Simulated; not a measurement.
# BaZrO3: Wannier functions and tight-binding models

Where do the localised orbitals of BaZrO3 sit, how far are they spread, and how do the settings change that? The runs, in order: PBE, anion s p, 4×4×4; PBE, anion s p, 6×6×6; PBE, anion p, 4×4×4; PBE, metal d and anion p, 4×4×4; PBE, metal d and anion p, disentangled, 4×4×4; PBE, metal d, 4×4×4; r2SCAN, anion s p, 4×4×4; r2SCAN, metal d and anion p, 4×4×4; r2SCAN, metal d, 4×4×4 (level, trial orbitals, Wannier mesh).

Computed with an electronic-structure code (plane waves, PAW, unless a step's input says otherwise).

2 further runs of the same task are left out: 2 that didn't finish.

## Step 1: The structure to begin with

The structure is cubic, space group Pm-3m (No. 221). The conventional cell has a = 4.205 Å, b = 4.205 Å, c = 4.205 Å, α = 90.00°, β = 90.00°, γ = 90.00°. Ba (site symmetry m-3m) has 12 O at 2.97 Å as nearest neighbours. Zr (site symmetry m-3m) is surrounded by 6 O at 2.10 Å. Around O (site symmetry 4/mmm) lie 2 Zr at 2.10 Å and 4 Ba at 2.97 Å.

Coordinates:

```xyz
5
Lattice="4.2054 0.0000 0.0000 0.0000 4.2054 0.0000 0.0000 0.0000 4.2054" Properties=species:S:1:pos:R:3 pbc="T T T"
Ba    0.0000    0.0000    0.0000
Zr    2.1027    2.1027    2.1027
O     0.0000    2.1027    2.1027
O     2.1027    0.0000    2.1027
O     2.1027    2.1027    0.0000
```

Cell and atoms come from an earlier r2SCAN relaxation. No run includes spin-orbit coupling, which matters for Ba.

## Step 2: PBE, anion s p, 4×4×4

input.yaml

```yaml
crystal:
  lattice:
    - [4.2053518218, 0.0, 0.0]
    - [0.0, 4.2053518218, 0.0]
    - [0.0, 0.0, 4.2053518218]
  atoms:
    - { symbol: Ba, position: [0.0, 0.0, 0.0] }
    - { symbol: Zr, position: [0.5, 0.5, 0.5] }
    - { symbol: O, position: [0.0, 0.5, 0.5] }
    - { symbol: O, position: [0.5, 0.0, 0.5] }
    - { symbol: O, position: [0.5, 0.5, 0.0] }
kpoints:
  mp_grid: { grid: [6, 6, 6] }
  band_path:
    path:
      - [[0.0, 0.0, 0.0], [1.548009279729e-50, 0.5, -1.258675958899e-68], [0.5, 0.5, 6.106282426165e-35], [0.0, 0.0, 0.0], [0.5, 0.5, 0.5], [1.548009279729e-50, 0.5, -1.258675958899e-68]]
      - [[0.5, 0.5, 0.5], [0.5, 0.5, 6.106282426165e-35]]
    npoints: 10
hamiltonian:
  xc: pbe
scf:
  occupations: { method: fixed }
  n_extra_bands: 6
output:
  forces: false
  stress: false
  eigenvalues: true
  wannier:
    kmesh: [4, 4, 4]
    projections: [{ species: O, l: s, shell: 2 }, { species: O, l: p, shell: 2 }]
    minimise: true
    write_hr: true
    conv_tol: 1.0e-08
    max_iter: 3000
  write_density: true
  write_potential: true
  elf: true
  volumetric_format: npy
```

Launch:

```console
> dft run input.yaml --threads 2 --pin off --max-ram 20275MiB --backend cpu --events-out ev --progress --plain --runs-dir out
```

The program printed:

```text
scf.n_extra_bands = 6 over 20 filled bands (N_el = 40.0): the run solves 26 bands
Engine: dft, x86_64-unknown-linux-gnu
Pseudopotentials: kind: paw
Pseudopotential: Ba, paw, valence charge 10, recommended cutoff 420 eV (normal), Ba.paw
Pseudopotential: Zr, paw, valence charge 12, recommended cutoff 420 eV (normal), Zr.paw
Pseudopotential: O, paw, valence charge 6, recommended cutoff 420 eV (normal), O.paw
Functional definition: PBE
  parameter kappa = 0.804
  parameter beta = 0.06672455060314922
  exchange = pbe_x(kappa = kappa, mu = beta*pi^2/3)
  correlation = pbe_c(beta = beta)
Crystal: 5 atoms, lattice volume = 74.372 Å³
Basis set: ecut = 420 eV, 1419 PW (Γ)
Bands: 26, of which v1, the nominal top of the filled ones, is band 20 counted from 1 (19 counted from 0)
Symmetry: 48 space group operations
Space group: Pm-3m (ITA 221), of the structure as read, at distance tolerance 4.2e-5 Å
k-points: 20 of 216
Non-local potential: Ba, projectors of the file, l = 0: 3, l = 1: 2, l = 2: 2, l = 3: 2
Non-local potential: Zr, projectors of the file, l = 0: 3, l = 1: 2, l = 2: 2, l = 3: 2
Non-local potential: O, projectors of the file, l = 0: 2, l = 1: 2, l = 2: 1
PAW form: soft (Blöchl's): semilocal exchange-correlation on the pseudo side does not see the compensation charge
PAW one-centre angular grid: Ba, 194 points (default); XC on 64 Gauss nodes
PAW one-centre angular grid: Zr, 590 points (default); XC on 64 Gauss nodes
PAW one-centre angular grid: O, 110 points (default); XC on 64 Gauss nodes
Initial density: superposition of atomic densities (neutral atoms: chi_scale 0, normalization atom), corrected by the library's trained network
Initial wavefunctions: pseudopotential atomic-orbital guess
Functional: x = pbe(κ = 0.804, μ = 0.2195149727645171), c = pbe(β = 0.06672455060314922)
SCF iter   1: F=—  HF=-11844.685413 eV  |F-HF|=—  |Δ(HF+E_count)|=         —  Δρ=8.03e-4  dr2=2.03e-4  ethr=1.77e-3  ⟨swp⟩=4.5  Hψ=2222  notcnv=0  defer=54
preconditioner: auto → Resta (q_TF=auto, 2.460 Å⁻¹)  ε∞=3.6  [insulator: Δε(μ)=3.204 eV  Ē_g=16.381 eV  n_scr=18 (ndim 8)  ℏωp=26.5 eV  f_vac=0.000  ε∞_Penn≈3.6]
SCF iter   2: F=—  HF=-11844.685405 eV  |F-HF|=—  |Δ(HF+E_count)|=   7.83e-6  Δρ=4.24e-4  dr2=5.97e-5  ethr=5.07e-7  ⟨swp⟩=2.8  Hψ=1165  notcnv=0  defer=75
SCF iter   3: F=—  HF=-11844.685537 eV  |F-HF|=—  |Δ(HF+E_count)|=   1.32e-4  Δρ=3.46e-4  dr2=6.82e-5  ethr=1.49e-7  ⟨swp⟩=2.0  Hψ=804  notcnv=0  defer=71
SCF iter   4: F=—  HF=-11844.685521 eV  |F-HF|=—  |Δ(HF+E_count)|=   1.61e-5  Δρ=9.53e-5  dr2=2.22e-6  ethr=1.49e-7  ⟨swp⟩=2.0  Hψ=733  notcnv=0  defer=64
iter 5 did not close the SCF: its close was put off for the readings that it lacked (scf_convergence_deferred on its scf_iter line)
SCF iter   5: F=-11844.685527 eV  HF=-11844.685527 eV  |F-HF|=2.87e-8  |Δ(HF+E_count)|=   5.94e-6  Δρ=7.66e-6  dr2=2.74e-8  ethr=5.56e-9  ⟨swp⟩=2.0  Hψ=827  notcnv=0  defer=72
SCF iter   6: F=-11844.685527 eV  HF=-11844.685527 eV  |F-HF|=1.08e-9  |Δ(HF+E_count)|=   4.03e-8  Δρ=1.13e-6  dr2=8.15e-10  ethr=6.85e-11  ⟨swp⟩=8.0  Hψ=2797  notcnv=0
SCF 1 converged in 6 iterations: F = -11844.685527 eV  dr2 = 8.15e-10
NSCF: frozen V_eff on 62 k-points
NSCF: frozen V_eff on 13 k-points
the Wannier pass solved 13 of the 64 points of its mesh, and has the states at the others by symmetry: states obtained by the crystal's operations at points that were solved too leave a residual of 2.55e-13 eV (read by the count's bands and the next), within 4.17e-6 eV
SCF converged after 6 iterations
Free energy (F): -11844.685527 eV
Harris-Foulkes:  -11844.685527 eV  (|F-HF|=1.08e-9)
Internal energy: -11844.685527 eV  (E = F + TS)
E sigma→0 (E₀):  -11844.685527 eV
Fermi energy:    9.699462 eV
--- Per-component energies (eV) ---
  E_band       = -96.640607
  E_kinetic    = 1032.752237
  E_local      = -1951.498141  (includes V_loc(G=0)·N_el)
  E_nonlocal   = 275.897033
  E_hartree    = 691.223607
  E_xc         = -555.971038
  E_vxc        = -615.331396  (∫ρ·V_xc dr)
  E_paw        = -8652.295012  (= ΣΔE_a)
  E_vpaw       = -220.915182  (= ΣTr[D̂ρ^β])
  E_aug_tail   = 0.007376  (compensation charges beyond the density's cutoff)
  E_ewald      = -2684.801588
  E_smearing   = -0.000000  (= −TS)
  E_closure    = 0.000000  (closes the sum)
  Σ components = -11844.685527   (vs F -11844.685527, Δ=0.00e0)
--- Band table (eV; the first three rows and the last of 20) ---
  k-point 0: bands = ["-37.3429", "-15.5068", "-15.4947", "-15.4947", "-15.4947", "-6.6211", "-6.3392", "-6.3392", "-0.6505", "-0.6505", "-0.6505", "8.2568", "8.2568", "8.2568", "8.7161", "8.7161", "8.7161", "9.4921", "9.4921", "9.4921", "12.9162", "12.9162", "12.9162", "14.4349", "14.4349", "15.5894"]
  k-point 1: bands = ["-37.3421", "-15.6410", "-15.4930", "-15.4930", "-15.4063", "-6.6251", "-6.3339", "-6.1612", "-0.6336", "-0.6336", "-0.6031", "7.8157", "8.1720", "8.1720", "8.4825", "8.4825", "8.5382", "8.8575", "9.4052", "9.4052", "12.9962", "13.5039", "13.5039", "14.8426", "14.8596", "16.1632"]
  k-point 2: bands = ["-37.3407", "-15.7851", "-15.4897", "-15.4897", "-15.3489", "-6.7235", "-6.3233", "-5.6838", "-0.5993", "-0.5993", "-0.5094", "6.6852", "7.9643", "7.9643", "8.1255", "8.1255", "8.1818", "8.2264", "9.2967", "9.2967", "13.1746", "14.6836", "14.6836", "15.6964", "15.8186", "17.0646"]
  k-point 19: bands = ["-37.3342", "-15.7155", "-15.7155", "-15.7155", "-15.3822", "-5.4377", "-5.4377", "-5.4377", "-1.1248", "-1.1248", "-1.1248", "6.0224", "6.0224", "6.2373", "7.2119", "7.2119", "7.2119", "9.6995", "9.6995", "9.6995", "15.7287", "15.7287", "15.7287", "16.6124", "16.6124", "16.6124"]
Wannier search: line search 1 of at most 3000: gauge-dependent spread (as the search counts it) 2.5524539 Å², largest recent change 5.2e-2 Å² and fall left 2.9e-5 Å² against conv_tol 1.0e-8 Å², 0 stops escaped
WARN: <dir> 396 periodic images of 360 elements of H(R) lie 4.88e-4 to 1.95e-3 Å beyond their element's nearest image, near the 9.77e-4 Å window within which an element is shared among its images; whether they share it moves the interpolated H(k) by 2.8e-3 eV (Frobenius norm, root mean square over the Brillouin zone); at the model's own mesh points H(k) does not change
```

Wall time 2.8 s (2 threads of AMD EPYC 7R13 (Zen 3), shared host); peak memory 0.57 GiB.

wannier.win, as written (k points left out):

```
! dft wannier90 interface
! projections by site (counted from 0) and shell: 2 2S, 3 2S, 4 2S, 2 2P, 3 2P, 4 2P
! states of the run's bands (counted from 1): 6-8, 12-20
! their least projectability: 0.8468
num_bands = 12
num_wann  = 12
num_iter  = 2000
conv_tol = 1e-8
conv_window = 5
guiding_centres = true
write_hr = true

begin unit_cell_cart
Ang
  4.2053518218  0.0  0.0
  0.0  4.2053518218  0.0
  0.0  0.0  4.2053518218
end unit_cell_cart

begin atoms_frac
Ba  0.0  0.0  0.0
Zr  0.5  0.5  0.5
O  0.0  0.5  0.5
O  0.5  0.0  0.5
O  0.5  0.5  0.0
end atoms_frac

mp_grid = 4 4 4
```

wannier.win names the bands that the functions span: 6-8, 12-20 (counted from 1; 20 are filled).

The head of wannier.spreads.toml:

```toml
omega_i_ang2 = 11.908115013610242
omega_d_ang2 = 0.0019565496717188907
omega_od_ang2 = 1.284527843288944
omega_total_ang2 = 13.194599406570905
least_projectability = 0.846756109432464
b_vectors_match_mmn = true
n_iter = 38
converged = true
rejected_fitted_steps = 0
```

The functions (centres in Å, on-site energies from the top of the filled bands):

```csv
n,x,y,z,spread (Å²),on-site (eV),nearest atoms,distance (Å)
1,0.411,2.006,2.200,0.893,-7.330,O3,0.43
2,2.006,0.411,2.200,0.893,-7.330,O4,0.43
3,2.005,2.005,0.410,0.893,-7.328,O5,0.43
4,0.000,2.089,1.888,1.306,-3.188,O3,0.21
5,-0.410,2.005,2.200,0.893,-7.328,O3,0.43
6,0.000,2.317,2.117,1.306,-3.188,O3,0.21
7,2.089,0.000,1.888,1.306,-3.188,O4,0.21
8,2.317,0.000,2.117,1.306,-3.188,O4,0.21
9,2.005,-0.410,2.200,0.893,-7.328,O4,0.43
10,2.006,2.006,-0.411,0.893,-7.330,O5,0.43
11,2.317,2.089,0.000,1.306,-3.188,O5,0.21
12,2.089,2.317,0.000,1.306,-3.188,O5,0.21
```

The largest hoppings ⟨m, 0|H|n, R⟩, one of each Hermitian pair (signs follow the phases of the functions):

```csv
m,n,R,distance (Å),t (eV)
1,5,0 0 0,0.82,5.041
2,9,0 0 0,0.82,5.041
3,10,0 0 0,0.82,5.041
7,9,0 0 0,0.52,-2.993
3,12,0 0 0,0.52,-2.993
3,11,0 0 0,0.52,-2.993
4,5,0 0 0,0.52,-2.993
5,6,0 0 0,0.52,2.993
```

Interpolated bands at the corners of the path, eV from the top of the filled bands (the lowest 4 left out):

```csv
point,e5,e6,e7,e8,e9,e10,e11,e12
Γ,-1.44,-1.44,-0.98,-0.98,-0.98,-0.21,-0.21,-0.21
X,-1.86,-1.86,-1.74,-1.71,-1.71,-1.61,-0.44,-0.44
M,-3.68,-3.61,-2.33,-2.33,-0.90,-0.90,-0.79,-0.05
Γ,-1.44,-1.44,-0.98,-0.98,-0.98,-0.21,-0.21,-0.21
R,-3.68,-3.46,-2.49,-2.49,-2.49,0.00,0.00,0.00
X,-1.86,-1.86,-1.74,-1.71,-1.71,-1.61,-0.44,-0.44
R,-3.68,-3.46,-2.49,-2.49,-2.49,0.00,0.00,0.00
M,-3.68,-3.61,-2.33,-2.33,-0.90,-0.90,-0.79,-0.05
```

Along the path each interpolated band stays within 0.00, 0.00, 0.00, 0.02, 0.02, 0.01, 0.02, 0.02, 0.03, 0.03, 0.02, 0.01 eV of the nearest computed level, from the lowest band up.

Density in a lattice plane of the grid's cell (edges 4.21 and 4.21 Å, at 0.500 of the third edge), which holds Zr and O.

Ten even steps from ' ' (0.03 e/Å³) to '@' (7.65 e/Å³):
```
                ..--++##%%##++--..              
                  ..--==++==--..                
                  ....::::::....                
                      ......                    
                                                
                    ..........                  
::....            ..::------::..            ....
++==--....      ..--==++++++==--..      ....--==
%%##++--..    ..::==++++==++++==::..    ..--++##
@@@@**--....  ..::==++==--==++==::..  ....--**@@
%%##++--..    ..::==++++==++++==::..    ..--++##
++==--....      ..--==++++++==--..      ....--==
::....            ..::------::..            ....
                    ..........                  
                                                
                      ......                    
                  ....::::::....                
                  ..--==++==--..                
                ..--++##%%##++--..              
                ..--**@@@@@@**--..              
```
Columns run along the first of these edges and rows up along the second, over one cell in 24 and 20 even steps from the bottom left corner. Atoms in the plane (fractional): Zr at (0.50, 0.50), O at (0.00, 0.50), O at (0.50, 0.00).

ELF in the same plane.

Ten even steps from ' ' (0.00) to '@' (0.82):
```
        ..--**%%@@@@%%**++**%%@@@@%%**--..      
          ::++##@@@@@@@@@@@@@@@@@@##++::        
..        ..--++##%%@@@@@@@@@@%%##++--..        
----::........::==++++******++++==::........::--
****++==::..  ....::::------::::....  ..::==++**
@@%%%%##==::....::--++******++--::....::==##%%%%
@@@@@@@@##--..::==##@@@@@@@@@@##==::..--##@@@@@@
%%@@@@@@%%==::--##@@@@%%%%%%@@@@##--::==%%@@@@@@
++**@@@@%%++--++%%@@%%==::==%%@@%%++--++%%@@@@**
::==%%@@%%++--++%%@@**..  ..**@@%%++--++%%@@%%==
++**@@@@%%++--++%%@@%%==::==%%@@%%++--++%%@@@@**
%%@@@@@@%%==::--##@@@@%%%%%%@@@@##--::==%%@@@@@@
@@@@@@@@##--..::==##@@@@@@@@@@##==::..--##@@@@@@
@@%%%%##==::....::--++******++--::....::==##%%%%
****++==::..  ....::::------::::....  ..::==++**
----::........::==++++******++++==::........::--
..        ..--++##%%@@@@@@@@@@%%##++--..        
          ::++##@@@@@@@@@@@@@@@@@@##++::        
        ..--**%%@@@@%%**++**%%@@@@%%**--..      
        ..==**%%@@@@%%==::==%%@@@@%%**==..      
```
Columns run along the first of these edges and rows up along the second, over one cell in 24 and 20 even steps from the bottom left corner. Atoms in the plane (fractional): Zr at (0.50, 0.50), O at (0.00, 0.50), O at (0.50, 0.00).

Both are smooth fields of the valence electrons: close to the nuclei they are not physical.

The highest ELF values outside the cores: 0.83 in the shell around O, 0.6 Å from O.

## Step 3: PBE, anion s p, 6×6×6

Edit input.yaml of step 2 so:

```diff
@@ -28,3 +28,3 @@
   wannier:
-    kmesh: [4, 4, 4]
+    kmesh: [6, 6, 6]
     projections: [{ species: O, l: s, shell: 2 }, { species: O, l: p, shell: 2 }]
@@ -34,5 +34 @@
     max_iter: 3000
-  write_density: true
-  write_potential: true
-  elf: true
-  volumetric_format: npy
```

Launch:

```console
> dft run input.yaml --threads 2 --pin off --max-ram 20275MiB --backend cpu --events-out ev --progress --plain --runs-dir out
```

The program printed, cut to the lines that bear on the results:

```text
scf.n_extra_bands = 6 over 20 filled bands (N_el = 40.0): the run solves 26 bands
[...]
[... 5 set-up lines as earlier in the session ...]
[...]
SCF converged after 6 iterations
Free energy (F): -11844.685527 eV
[...]
E sigma→0 (E₀):  -11844.685527 eV
Fermi energy:    9.699462 eV
[...]
--- Band table (eV; the first three rows and the last of 20) ---
[... band rows left out ...]
[...]
Wannier search: line search 1 of at most 3000: gauge-dependent spread (as the search counts it) 2.6244692 Å², largest recent change 6.2e-2 Å² and fall left 1.9e-5 Å² against conv_tol 1.0e-8 Å², 0 stops escaped
```

It took 4.1 s on 2 threads of AMD EPYC 7R13 (Zen 3), shared host; peak memory 0.63 GiB.

wannier.win names the bands that the functions span: 6-8, 12-20 (counted from 1; 20 are filled).

The head of wannier.spreads.toml:

```toml
omega_i_ang2 = 12.465160656840965
omega_d_ang2 = 0.0018697292875466697
omega_od_ang2 = 1.2850816760250858
omega_total_ang2 = 13.752112062153596
least_projectability = 0.8434316175843478
b_vectors_match_mmn = true
n_iter = 56
converged = true
rejected_fitted_steps = 0
```

The functions (centres in Å, on-site energies from the top of the filled bands):

```csv
n,x,y,z,spread (Å²),on-site (eV),nearest atoms,distance (Å)
1,0.419,2.196,2.197,0.922,-7.457,O3,0.44
2,2.090,0.000,2.305,1.370,-3.061,O4,0.20
3,2.305,2.115,0.000,1.370,-3.063,O5,0.20
4,0.000,2.115,1.900,1.370,-3.061,O3,0.20
5,-0.418,2.197,2.197,0.922,-7.454,O3,0.44
6,0.000,1.900,2.114,1.370,-3.064,O3,0.20
7,2.009,0.418,2.008,0.922,-7.454,O4,0.44
8,2.305,0.000,2.091,1.370,-3.064,O4,0.20
9,2.009,-0.419,2.009,0.922,-7.457,O4,0.44
10,2.009,2.196,0.418,0.922,-7.455,O5,0.44
11,2.090,1.900,0.000,1.370,-3.063,O5,0.20
12,2.009,2.197,-0.418,0.922,-7.455,O5,0.44
```

Along the path each interpolated band stays within 0.00, 0.00, 0.00, 0.00, 0.00, 0.00, 0.00, 0.00, 0.00, 0.00, 0.00, 0.00 eV of the nearest computed level, from the lowest band up.

[end of part 1 of 4]
